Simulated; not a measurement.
# RbLuO2: response to strain

Aim: deform RbLuO2 (equal xx and yy strain of -2 %) and compute stress, forces and field gradients with LAPW, PAW and all-electron datasets made for the crystal.

Computed with an electronic-structure code (DFT PBEsol, scalar-relativistic, unless a step's input says otherwise).

**1. The structure to begin with**

The structure is trigonal, space group R-3m (No. 166). Conventional cell: a = 3.400 Å, b = 3.400 Å, c = 19.150 Å, α = 90.00°, β = 90.00°, γ = 120.00°. Rb (site symmetry -3m) has 6 O at 2.88 Å in its first shell of neighbours. Lu (site symmetry -3m) is surrounded by 6 O at 2.24 Å. Around O (site symmetry 3m) lie 3 Lu at 2.24 Å and 3 Rb at 2.88 Å.

Structure file:

```
Rb Lu O
1.0
     1.70000    0.98150    6.38333
    -1.70000    0.98150    6.38333
     0.00000   -1.96299    6.38333
Rb Lu O
1 1 2
Direct
  0.00000 0.00000 0.00000
  0.50000 0.50000 0.50000
  0.22300 0.22300 0.22300
  0.77700 0.77700 0.77700
```

Atoms are numbered in the order of the input: Rb1, Lu2, O3, O4.

**2. After the deformation**

Space group R-3m before, R-3m after.

**3. Full-potential LAPW**

input.yaml reads:

```yaml
crystal:
  lattice:
    - [1.6660007696, 0.9618659928, 6.38333]
    - [-1.6660007696, 0.9618659928, 6.38333]
    - [0.0, -1.9237319856, 6.38333]
  atoms:
    - { symbol: Rb, position: [0.0, 0.0, 0.0] }
    - { symbol: Lu, position: [0.5, 0.5, 0.5] }
    - { symbol: O, position: [0.223, 0.223, 0.223] }
    - { symbol: O, position: [0.777, 0.777, 0.777] }
kpoints:
  mp_grid: { grid: [10, 10, 10] }
  band_path:
    path:
      - [0.0, 0.0, 0.0]
      - [0.5, 0.5, 0.5]
      - [0.8181962121, 0.1818037879, 0.5]
      - [0.5, -0.1818037879, 0.1818037879]
      - [0.5, 0.0, 0.0]
      - [0.0, 0.0, 0.0]
      - [0.3409018939, -0.3409018939, 0.0]
      - [0.6590981061, 0.0, 0.3409018939]
      - [0.5, 0.0, 0.5]
    npoints: 5
scf:
  occupations: { method: fermi_dirac, width: 0.03 }
hamiltonian:
  xc: pbesol
  pseudopotentials: { kind: all_electron, lapw: { basis_error: 0.001 } }
output:
  forces: true
  stress: true
  eigenvalues: true
```

The run is started by

```console
> dft run input.yaml --threads 1 --pin off --max-ram 4096MiB --backend cpu --events-out ev --progress --plain --runs-dir out
```

Output, cut to the lines that bear on the results:

```text
LAPW: plane waves up to 9.966 Å⁻¹, error target 1.0e-3 eV per atom; small_component_spin mean_spin; O in spheres of 0.943 Å, 8 of its electrons in bands, Dirac shells []; Rb in spheres of 1.263 Å, 27 of its electrons in bands, Dirac shells []; Lu in spheres of 1.263 Å, 43 of its electrons [...]
Pseudopotentials: kind: all_electron
Pseudopotential: Rb, LAPW, valence charge 27, Koelling and Harmon's equation, gaussian nucleus
Pseudopotential: Lu, LAPW, valence charge 43, Koelling and Harmon's equation, gaussian nucleus
Pseudopotential: O, LAPW, valence charge 8, Koelling and Harmon's equation, gaussian nucleus
Functional definition: PBEsol
[...]
Crystal: 4 atoms, lattice volume = 61.375 Å³
Basis set: ecut = 378.4108636124956 eV, 999 PW (Γ), FFT grids on a1−a3, a2−a3, a3, exchange–correlation at level 2
Bands: 52, of which v1, the nominal top of the filled ones, is band 43 counted from 1 (42 counted from 0)
Symmetry: 12 space group operations
Space group: R-3m (ITA 166), of the structure as read, at distance tolerance 3.9e-5 Å
k-points: 116 of 1000
[...]
SCF iter   1: F=—  HF=-481288.359468 eV  |F-HF|=—  |Δ(HF+E_count)|=         —  Δρ=1.01e-1  dr2=9.04e0  ethr=1.05e-2  ⟨swp⟩=2.0  Hψ=36742  notcnv=0
[...]
the basis was enlarged: its passes take 515.0 KiB over the memory plan, 1 of 1 planned eigensolver slots
[...]
SCF iter  11: F=-481283.803222 eV  HF=-481283.803222 eV  |F-HF|=3.55e-9  |Δ(HF+E_count)|=   1.14e-7  Δρ=2.28e-6  dr2=4.36e-9  ethr=2.83e-10  ⟨swp⟩=3.0  Hψ=18288  notcnv=0
[...]
NSCF: frozen V_eff on 41 k-points
SCF converged after 11 iterations
Free energy (F): -481283.803222 eV
[...]
E sigma→0 (E₀):  -481283.803222 eV
Fermi energy:    13.880285 eV
[...]
--- Forces (eV/Å), atoms counted from 1 ---
  atom   1  Rb    -0.00000000     0.00000000     0.00000000
  atom   2  Lu    -0.00000000     0.00000000    -0.00000000
  atom   3  O      0.00000000     0.00000000     0.85286683
  atom   4  O      0.00000000    -0.00000000    -0.85286683
[...]
--- Stress (GPa, compression-positive) ---
        6.867801       0.000000       0.000000
        0.000000       6.867801      -0.000000
        0.000000       0.000000       4.778953
  P = ⅓ Tr σ = 6.1715 GPa (61.715 kbar)
--- Band table (eV; the first three rows and the last of 116) ---
[...]
```

Run time: 3.4 min. Hardware: 1 thread of AMD EPYC 7R43 (Zen 3), shared host; peak memory 1.3 GiB.

Result: pressure 6.17 GPa; gap 2.99 eV, indirect from Γ to F; largest force 0.853 eV/Å.

**4. PAW on the default files**

input.yaml reads:

```yaml
crystal:
  lattice:
    - [1.6660007696, 0.9618659928, 6.38333]
    - [-1.6660007696, 0.9618659928, 6.38333]
    - [0.0, -1.9237319856, 6.38333]
  atoms:
    - { symbol: Rb, position: [0.0, 0.0, 0.0] }
    - { symbol: Lu, position: [0.5, 0.5, 0.5] }
    - { symbol: O, position: [0.223, 0.223, 0.223] }
    - { symbol: O, position: [0.777, 0.777, 0.777] }
kpoints:
  mp_grid: { grid: [10, 10, 10] }
scf:
  occupations: { method: fermi_dirac, width: 0.03 }
hamiltonian:
  xc: pbesol
  pseudopotentials: { kind: paw }
output:
  forces: true
  stress: true
  eigenvalues: true
  efg: { contact_densities: true }
```

The run is started by

```console
> dft run input.yaml --threads 1 --pin off --max-ram 4096MiB --backend cpu --events-out ev --progress --plain --runs-dir out
```

Output, cut to the lines that bear on the results:

```text
[...]
Rb, Lu: output.efg is read without spin–orbit coupling, which moves field gradients at and beside such atoms by some per cent and up to a factor of two; PAW files take it under magnetization.noncollinear and magnetization.spin_orbit
[...]
Pseudopotentials: kind: paw
Pseudopotential: Rb, paw, valence charge 9, recommended cutoff 420 eV (normal)
Pseudopotential: Lu, paw, valence charge 25, recommended cutoff 420 eV (normal)
Pseudopotential: O, paw, valence charge 6, recommended cutoff 420 eV (normal)
[... 1 set-up line as earlier in the session ...]
[...]
Crystal: 4 atoms, lattice volume = 61.375 Å³
Basis set: ecut = 420 eV, 1221 PW (Γ), FFT grids on a1−a3, a2−a3, a3, exchange–correlation on 48×48×90 points (8 copies of the dense FFT grid, shifted against one another)
Bands: 28, of which v1, the nominal top of the filled ones, is band 23 counted from 1 (22 counted from 0)
[...]
--- Stress (GPa, compression-positive) ---
        6.875300       0.000000       0.000000
        0.000000       6.875300       0.000000
        0.000000       0.000000       4.782862
  P = ⅓ Tr σ = 6.1778 GPa (61.778 kbar)
--- PAW observables at the nuclei: V_zz in 10²¹ V/m², potentials from the cell's mean, atoms counted from 1 ---
  atom   1  Rb V_zz =   -15.050395   η = 0.0000   by run symmetry: allowed
            electrostatic potential = -5311.487007 V   contact ρ = 361345.653709 e/Å³
  atom   2  Lu V_zz =   +21.346166   η = 0.0000   by run symmetry: allowed
            electrostatic potential = -13870.088804 V   contact ρ = 6956001.325661 e/Å³
  atom   3  O  V_zz =    +0.114550   η = 0.0000   by run symmetry: allowed
            electrostatic potential = -627.918436 V   contact ρ = 2143.132974 e/Å³
  atom   4  O  V_zz =    +0.114550   η = 0.0000   by run symmetry: allowed
            electrostatic potential = -627.918436 V   contact ρ = 2143.132974 e/Å³
--- Band table (eV; the first three rows and the last of 116) ---
[... band rows left out ...]
[...]
```

It took 16 s on 1 thread of AMD EPYC 7R43 (Zen 3), shared host; peak memory 0.57 GiB.

This run gives: pressure 6.18 GPa; gap on the k mesh 2.98 eV; largest force 0.854 eV/Å; Vzz Rb1 -15.05 (η = 0.00), Lu2 21.35 (η = 0.00), O3 0.11 (η = 0.00) (10²¹ V/m²).

**5. Datasets made for this crystal**

input.yaml, as its differences from that of step 4:

```diff
@@ -16,3 +16,3 @@
   xc: pbesol
-  pseudopotentials: { kind: paw }
+  pseudopotentials: { kind: all_electron, datasets: crystal }
 output:
```

The run is started by

```console
> dft run input.yaml --threads 1 --pin off --max-ram 4096MiB --backend cpu --events-out ev --progress --plain --runs-dir out
```

Output, cut to the lines that bear on the results:

```text
[...]
Rb, Lu: output.efg is read without spin–orbit coupling, which moves field gradients at and beside such atoms by some per cent and up to a factor of two; PAW files take it under magnetization.noncollinear and magnetization.spin_orbit
[...]
[... 1 set-up line as earlier in the session ...]
Pseudopotential: Rb, paw, valence charge 9, recommended cutoff 400 eV (normal), Koelling and Harmon's equation, gaussian nucleus
Pseudopotential: Lu, paw, valence charge 25, recommended cutoff 400 eV (normal), Koelling and Harmon's equation, gaussian nucleus
Pseudopotential: O, paw, valence charge 6, recommended cutoff 400 eV (normal), Koelling and Harmon's equation, gaussian nucleus
[... 1 set-up line as earlier in the session ...]
[...]
Crystal: 4 atoms, lattice volume = 61.375 Å³
[...]
--- Stress (GPa, compression-positive) ---
        6.867093       0.000000       0.000000
        0.000000       6.867093       0.000000
        0.000000       0.000000       4.778592
  P = ⅓ Tr σ = 6.1709 GPa (61.709 kbar)
--- PAW observables at the nuclei: V_zz in 10²¹ V/m², potentials from the cell's mean, atoms counted from 1 ---
  atom   1  Rb V_zz =   -14.860384   η = 0.0000   by run symmetry: allowed
            electrostatic potential = -5309.574095 V   contact ρ = 361414.645797 e/Å³
  atom   2  Lu V_zz =   +22.691547   η = 0.0000   by run symmetry: allowed
            electrostatic potential = -13867.398832 V   contact ρ = 6952881.236032 e/Å³
  atom   3  O  V_zz =    +0.122390   η = 0.0000   by run symmetry: allowed
            electrostatic potential = -627.146824 V   contact ρ = 2143.646228 e/Å³
  atom   4  O  V_zz =    +0.122390   η = 0.0000   by run symmetry: allowed
            electrostatic potential = -627.146824 V   contact ρ = 2143.646228 e/Å³
--- Band table (eV; the first three rows and the last of 116) ---
[... band rows left out ...]
[...]
```

Wall time 68 s (1 thread of AMD EPYC 7R43 (Zen 3), shared host); peak memory 1.2 GiB.

This run gives: pressure 6.17 GPa; gap on the k mesh 2.99 eV; largest force 0.853 eV/Å; Vzz Rb1 -14.86 (η = 0.00), Lu2 22.69 (η = 0.00), O3 0.12 (η = 0.00) (10²¹ V/m²).

**6. Side by side**

Stress (GPa, compression positive):

| method | xx | yy | zz | yz | xz | xy |
| --- | --- | --- | --- | --- | --- | --- |
| LAPW | 6.87 | 6.87 | 4.78 | 0.00 | 0.00 | 0.00 |
| PAW | 6.88 | 6.88 | 4.78 | 0.00 | 0.00 | 0.00 |
| crystal datasets | 6.87 | 6.87 | 4.78 | 0.00 | 0.00 | 0.00 |

Forces (eV/Å):

| atom | LAPW x | LAPW y | LAPW z | PAW x | PAW y | PAW z | crystal datasets x | crystal datasets y | crystal datasets z |
| --- | --- | --- | --- | --- | --- | --- | --- | --- | --- |
| Rb1 | 0.000 | 0.000 | 0.000 | 0.000 | 0.000 | 0.000 | 0.000 | 0.000 | 0.000 |
| Lu2 | 0.000 | 0.000 | 0.000 | 0.000 | 0.000 | 0.000 | 0.000 | 0.000 | 0.000 |
| O3 | 0.000 | 0.000 | 0.853 | 0.000 | 0.000 | 0.854 | 0.000 | 0.000 | 0.853 |
| O4 | 0.000 | 0.000 | -0.853 | 0.000 | 0.000 | -0.854 | 0.000 | 0.000 | -0.853 |

| method | pressure (GPa) | gap on the k mesh (eV) | largest force (eV/Å) | Vzz Rb1 (10²¹ V/m²) | Vzz Lu2 (10²¹ V/m²) | Vzz O3 (10²¹ V/m²) | SCF cycles, by the record's count |
| --- | --- | --- | --- | --- | --- | --- | --- |
| LAPW | 6.17 | 2.99 | 0.853 | – | – | – | 11 |
| PAW | 6.18 | 2.98 | 0.854 | -15.05 | 21.35 | 0.11 | 7 |
| crystal datasets | 6.17 | 2.99 | 0.853 | -14.86 | 22.69 | 0.12 | 13 |

**7. What came out**

```
                                 quantity                                           value
                                 pressure  LAPW 6.17, PAW 6.18, crystal datasets 6.17 GPa
largest shear or deviatoric stress (LAPW)                                        1.39 GPa
```

In words: The largest part of the stress beyond the pressure is 1.39 GPa in size, in the zz component; the atoms are carried along and not relaxed. No run of the undeformed cell stands beside it, so pressure and stress hold what the given cell had before the change, as far as its symmetry allows. PAW: stress within 0.01 GPa of LAPW, forces within 2 meV/Å. Crystal datasets: stress within 0.01 GPa of LAPW, forces within 1 meV/Å. Spin-orbit coupling is left out, though the cell holds Lu; in elements this heavy it can shift bands and gaps by tenths of an eV.

These are semilocal Kohn-Sham gaps, which aren't the measured quantity. Such gaps usually fall short of the measured ones.
